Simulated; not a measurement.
# MoRu under changes of volume

One of the cells (14.910 Å³/atom); the others are scaled copies at fixed shape and fractional positions:

```
Ru Mo
1.0
     2.77741    0.00000    0.00000
    -1.38871    2.40531    0.00000
     0.00000    0.00000    4.46371
Ru Mo
1 1
Cartesian
  0.0000 1.6035 2.2319
  1.3887 0.8018 0.0000
```

The cell comes from a database or a generator and needn't be the stable form of this composition.

- Program: an electronic-structure code
- Functional: r2SCAN
- Potentials or basis: built-in PAW
- Cutoff: 500 eV (not typed: the program's choice for these potentials)
- k mesh: 11 × 11 × 6
- Occupations: fermi-dirac, width 0.05 eV
- Spin: no spin polarisation

| volume (Å³/atom) | energy over the lowest point (meV/atom) | pressure (GPa) |
| --- | --- | --- |
| 14.015 | 17.90 | 11.7 |
| 14.314 | 2.84 | 4.7 |
| 14.612 | 0.00 | -1.5 |
| 14.910 | 8.11 | -7.1 |
| 15.208 | 26.01 | -12.0 |
| 15.506 | 52.67 | -16.5 |
| 15.805 | ? | ? |

What does the run at 15.805 Å³/atom give?

Energy over the lowest point 87.14 meV/atom; pressure -20.5 GPa.

Worked out: A Birch-Murnaghan fit of order 3 (a polynomial in V^(-2/3)) to the other rows has its minimum at 14.54 Å³/atom with B0 = V·E''(V) = 294 GPa and B' = 4.3 at fixed shape and positions, which overstates the stiffness. It gives 87.35 meV/atom at 15.805 Å³/atom, against the run's 87.14, and -dE/dV = -20.6 GPa, against -20.5.

Energies are extrapolated to zero smearing.

Caveats: the PAW data sets come from PBE, with cores solved anew for the run's functional, which leaves a small shift of forces and pressure.

Cost: 7 timed runs behind this (r2SCAN single point; inputs of 2 atoms) needed 3.7 to 5.9 s of wall time each (median 5 s), on 2 threads of Intel Xeon Platinum 8488C (Sapphire Rapids). Launch command: `dft run input.yaml --threads 2 --pin off --max-ram 5632MiB --backend cpu --events-out ev --progress --plain --runs-dir out`. The hosts were shared, and the program was a development build.
